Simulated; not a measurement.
# H6NSbSi: a spread of methods and bases, part 2 of 2

Gaussian basis; the settings change from run to run. The steps go on from the part before.

## (7) B2PLYP/ANO-RCC-VTZP

Set apart from the defaults: atoms shaken by 0.03 Å.

in.yaml

```yaml
crystal:
  periodic: [false, false, false]
  atoms:
    - {symbol: N, position_ang: [-0.733791, 0.671518, -1.314760]}
    - {symbol: Si, position_ang: [0.220612, 0.641369, 0.145190]}
    - {symbol: Sb, position_ang: [-0.496660, -1.452637, 1.528423]}
    - {symbol: H, position_ang: [-0.608698, -0.157629, -1.918599]}
    - {symbol: H, position_ang: [-0.850306, 1.563951, -1.805840]}
    - {symbol: H, position_ang: [-0.092165, 1.926693, 0.879082]}
    - {symbol: H, position_ang: [1.726766, 0.689421, 0.012597]}
    - {symbol: H, position_ang: [0.036801, -2.406151, 0.198171]}
    - {symbol: H, position_ang: [1.055929, -1.543041, 2.220470]}
basis:
  gaussian: {orbitals: ANO-RCC-VTZP}
hamiltonian: {xc: {name: B2PLYP}}
output: {forces: true}
```

The run is started by

```sh
> dft run in.yaml --threads 2 --pin off --events-out ev --progress --plain --max-ram 4352MiB
```

The program printed (excerpt; [...] marks lines left out):

```text
Functional definition: B2PLYP
  name "B2PLYP"
  cite "Grimme, J. Chem. Phys. 124, 034108 (2006) doi:10.1063/1.2148954"
  cite "Becke, Phys. Rev. A 38, 3098 (1988) doi:10.1103/PhysRevA.38.3098"
  cite "Lee, Yang & Parr, Phys. Rev. B 37, 785 (1988) doi:10.1103/PhysRevB.37.785"
[...]
1399 factors; integrals over basis functions are off by at most 8.0e-4 eV
[...]
mean field -185806.85950025 eV, -6828.2761422215 hartree, gradient 5.2e-6 eV, S^2 0.000000; 0 other end points of the search recorded, 0 dependent functions left out
24 core orbitals not correlated: weight in the atoms' cores, before any rotation towards them, 1.000 or more for the frozen orbitals, at most 0.000 for the correlated occupied ones
reference -185806.85969922 eV, -6828.2761495335 hartree; 15, 15 occupied and 177, 177 virtual orbitals, 1399 factors
second order -29.78228483 eV of doubles, -0.00000000 eV of singles
[...]
Total energy: -185814.90091613 eV, -6828.5716588042 hartree
Relativity: scalar
Atom 0 at    -0.733791     0.671518    -1.314760 Å, force     0.412705    -0.468351    -0.187484 eV/Å
Atom 1 at     0.220612     0.641369     0.145190 Å, force     0.132517     0.742121     0.374948 eV/Å
Atom 2 at    -0.496660    -1.452637     1.528423 Å, force     0.170854     0.113365    -0.385269 eV/Å
Atom 3 at    -0.608698    -0.157629    -1.918599 Å, force    -0.298635     1.150949     0.233402 eV/Å
Atom 4 at    -0.850306     1.563951    -1.805840 Å, force     0.144993    -0.888299     0.099793 eV/Å
Atom 5 at    -0.092165     1.926693     0.879082 Å, force    -0.032401    -0.501970    -0.211182 eV/Å
Atom 6 at     1.726766     0.689421     0.012597 Å, force    -0.447154    -0.180992    -0.132231 eV/Å
Atom 7 at     0.036801    -2.406151     0.198171 Å, force    -0.100562     0.042039     0.158358 eV/Å
Atom 8 at     1.055929    -1.543041     2.220470 Å, force     0.017682    -0.008862     0.049664 eV/Å
Dipole moment:    -0.028251     0.060786    -0.239646 e Å
```

It took 57 s on 2 threads of Arm Neoverse V1, shared host; peak memory 0.87 GiB.

Largest force 1.212 eV/Å, dipole 1.20 D.

## (8) revPBE/def2-mTZVPP

This run has high accuracy.

in.yaml

```yaml
crystal:
  periodic: [false, false, false]
  atoms:
    - {symbol: N, position_ang: [-0.727025, 0.662282, -1.287817]}
    - {symbol: Si, position_ang: [0.217518, 0.661564, 0.152379]}
    - {symbol: Sb, position_ang: [-0.491204, -1.410903, 1.508971]}
    - {symbol: H, position_ang: [-0.679219, -0.120080, -1.920446]}
    - {symbol: H, position_ang: [-0.868911, 1.524165, -1.790167]}
    - {symbol: H, position_ang: [-0.132936, 1.900911, 0.896305]}
    - {symbol: H, position_ang: [1.697944, 0.666299, -0.045213]}
    - {symbol: H, position_ang: [0.026745, -2.410574, 0.218905]}
    - {symbol: H, position_ang: [1.045588, -1.519966, 2.250082]}
basis:
  gaussian: {orbitals: def2-mTZVPP}
hamiltonian: {xc: {name: revPBE}}
accuracy: high
```

Same command.

The program printed:

```text
Functional definition: revPBE
  name "revPBE"
  cite "Zhang & Yang, Phys. Rev. Lett. 80, 890 (1998) doi:10.1103/PhysRevLett.80.890"
  cite "Perdew, Burke & Ernzerhof, Phys. Rev. Lett. 77, 3865 (1996) doi:10.1103/PhysRevLett.77.3865"
  parameter kappa = 1.245
  parameter beta = 0.06672455060314922
  exchange = pbe_x(kappa = kappa, mu = beta*pi^2/3)
  correlation = pbe_c(beta = beta)
2535 factors; integrals over basis functions are off by at most 3.7e-9 eV
mean field evaluation 1: about -15995.0851 eV, gradient 6.5e1 eV
mean field evaluation 2: about -15932.1247 eV, gradient 1.3e2 eV
mean field evaluation 4: about -16002.7781 eV, gradient 1.4e1 eV
mean field evaluation 8: about -16003.2970 eV, gradient 2.8e-1 eV
mean field evaluation 16: about -16003.2973 eV, gradient 3.9e-5 eV
mean field -16003.29733037 eV, -588.1103294664 hartree, gradient 5.1e-8 eV, S^2 0.000000; 0 other end points of the search recorded, 0 dependent functions left out
reference -16003.29733572 eV, -588.1103296633 hartree; 25, 25 occupied and 92, 92 virtual orbitals, 2535 factors
Total energy: -16003.29733572 eV, -588.1103296633 hartree
```

It took 6 s on 2 threads of Arm Neoverse V1, shared host.

## (9) BHLYP/def2-SVP

Options: D4 dispersion, relativity set to none, the search for lower states set to off.

Changes to in.yaml since step 8:

```diff
@@ -13,4 +13,5 @@
 basis:
-  gaussian: {orbitals: def2-mTZVPP}
-hamiltonian: {xc: {name: revPBE}}
-accuracy: high
+  gaussian: {orbitals: def2-SVP}
+hamiltonian: {xc: {name: BHLYP}, dispersion: d4, pseudopotentials: {relativity: none}}
+scf: {lower_state_search: off}
+output: {forces: true}
```

The command is unchanged.

The program printed (excerpt; [...] marks lines left out):

```text
Functional definition: BHLYP
  name "BHLYP"
  cite "Becke, J. Chem. Phys. 98, 1372 (1993) doi:10.1063/1.464304"
  cite "Becke, Phys. Rev. A 38, 3098 (1988) doi:10.1103/PhysRevA.38.3098"
  cite "Lee, Yang & Parr, Phys. Rev. B 37, 785 (1988) doi:10.1103/PhysRevB.37.785"
[...]
954 factors; integrals over basis functions are off by at most 1.1e-3 eV
[...]
mean field -15996.76095574 eV, -587.8701221294 hartree, gradient 4.0e-6 eV, S^2 0.000000; 0 other end points of the search recorded, 0 dependent functions left out
[...]
reference -15996.76113547 eV, -587.8701287344 hartree; 25, 25 occupied and 63, 63 virtual orbitals, 954 factors
Total energy: -15997.03955894 eV, -587.8803606082 hartree
Atom 0 at    -0.727025     0.662282    -1.287817 Å, force    -0.035492    -0.020357    -0.116848 eV/Å
Atom 1 at     0.217518     0.661564     0.152379 Å, force     0.099400     0.188689     0.096762 eV/Å
Atom 2 at    -0.491204    -1.410903     1.508971 Å, force     0.110560    -0.064219    -0.023310 eV/Å
Atom 3 at    -0.679219    -0.120080    -1.920446 Å, force    -0.026243     0.032626    -0.001697 eV/Å
Atom 4 at    -0.868911     1.524165    -1.790167 Å, force    -0.004094    -0.033830    -0.005944 eV/Å
Atom 5 at    -0.132936     1.900911     0.896305 Å, force     0.041425    -0.078641    -0.033623 eV/Å
Atom 6 at     1.697944     0.666299    -0.045213 Å, force    -0.093117    -0.008123     0.030504 eV/Å
Atom 7 at     0.026745    -2.410574     0.218905 Å, force    -0.043813    -0.004906     0.028371 eV/Å
Atom 8 at     1.045588    -1.519966     2.250082 Å, force    -0.048625    -0.011239     0.025785 eV/Å
Dipole moment:    -0.015575     0.124532    -0.307870 e Å
Checks for a lower state left out: stability, starts, cluster_reference, orbital_swaps, neighbouring_geometries, increment
```

Wall time 1.6 s (2 threads of Arm Neoverse V1, shared host).

Largest force 0.234 eV/Å, dipole 1.60 D.

## (10) rPW86-PBE/def2-SVP

This run has a grid of angular degree 11, high accuracy, the search for lower states set to off.

Changes to in.yaml since step 9:

```diff
@@ -13,4 +13,5 @@
 basis:
-  gaussian: {orbitals: def2-SVP}
-hamiltonian: {xc: {name: BHLYP}, dispersion: d4, pseudopotentials: {relativity: none}}
+  gaussian: {orbitals: def2-SVP, final_grid: {core_spheres: 5, valence_spheres: 4, degree: 11}}
+hamiltonian: {xc: {name: rPW86-PBE}}
+accuracy: high
 scf: {lower_state_search: off}
```

The command is unchanged.

The program printed (excerpt; [...] marks lines left out):

```text
Functional definition: rPW86-PBE
  name "rPW86-PBE"
  cite "Murray, Lee & Langreth, J. Chem. Theory Comput. 5, 2754 (2009) doi:10.1021/ct900365q"
  cite "Perdew, Burke & Ernzerhof, Phys. Rev. Lett. 77, 3865 (1996) doi:10.1103/PhysRevLett.77.3865"
  parent pbe
[...]
2122 factors; integrals over basis functions are off by at most 8.2e-9 eV
[...]
mean field -16017.26171169 eV, -588.6235110148 hartree, gradient 3.1e-8 eV, S^2 0.000000; 0 other end points of the search recorded, 0 dependent functions left out
[...]
reference -16017.26172586 eV, -588.6235115356 hartree; 25, 25 occupied and 63, 63 virtual orbitals, 2122 factors
Total energy: -16017.26172586 eV, -588.6235115356 hartree
Atom 0 at    -0.727025     0.662282    -1.287817 Å, force    -0.431350    -0.020205     0.038979 eV/Å
Atom 1 at     0.217518     0.661564     0.152379 Å, force     0.297959     0.106861     0.234417 eV/Å
Atom 2 at    -0.491204    -1.410903     1.508971 Å, force    -0.686635    -0.109056     0.405744 eV/Å
Atom 3 at    -0.679219    -0.120080    -1.920446 Å, force     0.070539    -0.472660    -0.310218 eV/Å
Atom 4 at    -0.868911     1.524165    -1.790167 Å, force    -0.098027     0.516917    -0.367973 eV/Å
Atom 5 at    -0.132936     1.900911     0.896305 Å, force    -0.055555     0.251234     0.165972 eV/Å
Atom 6 at     1.697944     0.666299    -0.045213 Å, force     0.351169     0.001659    -0.001246 eV/Å
Atom 7 at     0.026745    -2.410574     0.218905 Å, force     0.135396    -0.241190    -0.343100 eV/Å
Atom 8 at     1.045588    -1.519966     2.250082 Å, force     0.416505    -0.033561     0.177424 eV/Å
Dipole moment:    -0.048084     0.113338    -0.312660 e Å
Checks for a lower state left out: stability, starts, cluster_reference, orbital_swaps, neighbouring_geometries, increment
```

Wall time 2.6 s (2 threads of Arm Neoverse V1, shared host).

Largest force 0.805 eV/Å, dipole 1.61 D.

## (11) The runs in one table

```
               level  charge  multiplicity  geometry  functions  energy (eV)   time
    revPBE/def2-TZVP       1             2    shaken        154   -15985.964  5.5 s
    wB97X/def2-TZVPP       0             1    shaken        207   -16003.711  5.5 s
B2GP-PLYP/def2-TZVPP       0             3   relaxed        207   -16002.081   79 s
   BHLYP/def2-mTZVPP       0             1    scaled        117   -15999.296  3.1 s
     wB97X/def2-SVPD       0             3   relaxed        124   -15995.616   64 s
 B2PLYP/ANO-RCC-VTZP       0             1    shaken        216  -185814.901   57 s
  revPBE/def2-mTZVPP       0             1   relaxed        117   -16003.297    6 s
      BHLYP/def2-SVP       0             1   relaxed         88   -15997.040  1.6 s
  rPW86-PBE/def2-SVP       0             1   relaxed         88   -16017.262  2.6 s
```

## (12) Summary of results

This closing draws on all 2 parts.

```
                                         quantity                       value
                                             runs                           9
                                         quickest       BHLYP/def2-SVP, 1.6 s
                                          slowest  B2GP-PLYP/def2-TZVPP, 79 s
spread of total energies, same state and geometry                     20.2 eV
                  dipole, same state and geometry              1.60 to 1.61 D
```

**Reading.** B2GP-PLYP/def2-TZVPP took 49 times as long as BHLYP/def2-SVP. The jobs differ in tasks and options as well as level. At the PBE0-D4/def2-TZVP geometry and in the same state, runs without warnings or point charges leave forces up to 0.80 eV/Å (rPW86-PBE/def2-SVP), against 6.1 eV/Å where the atoms were moved.
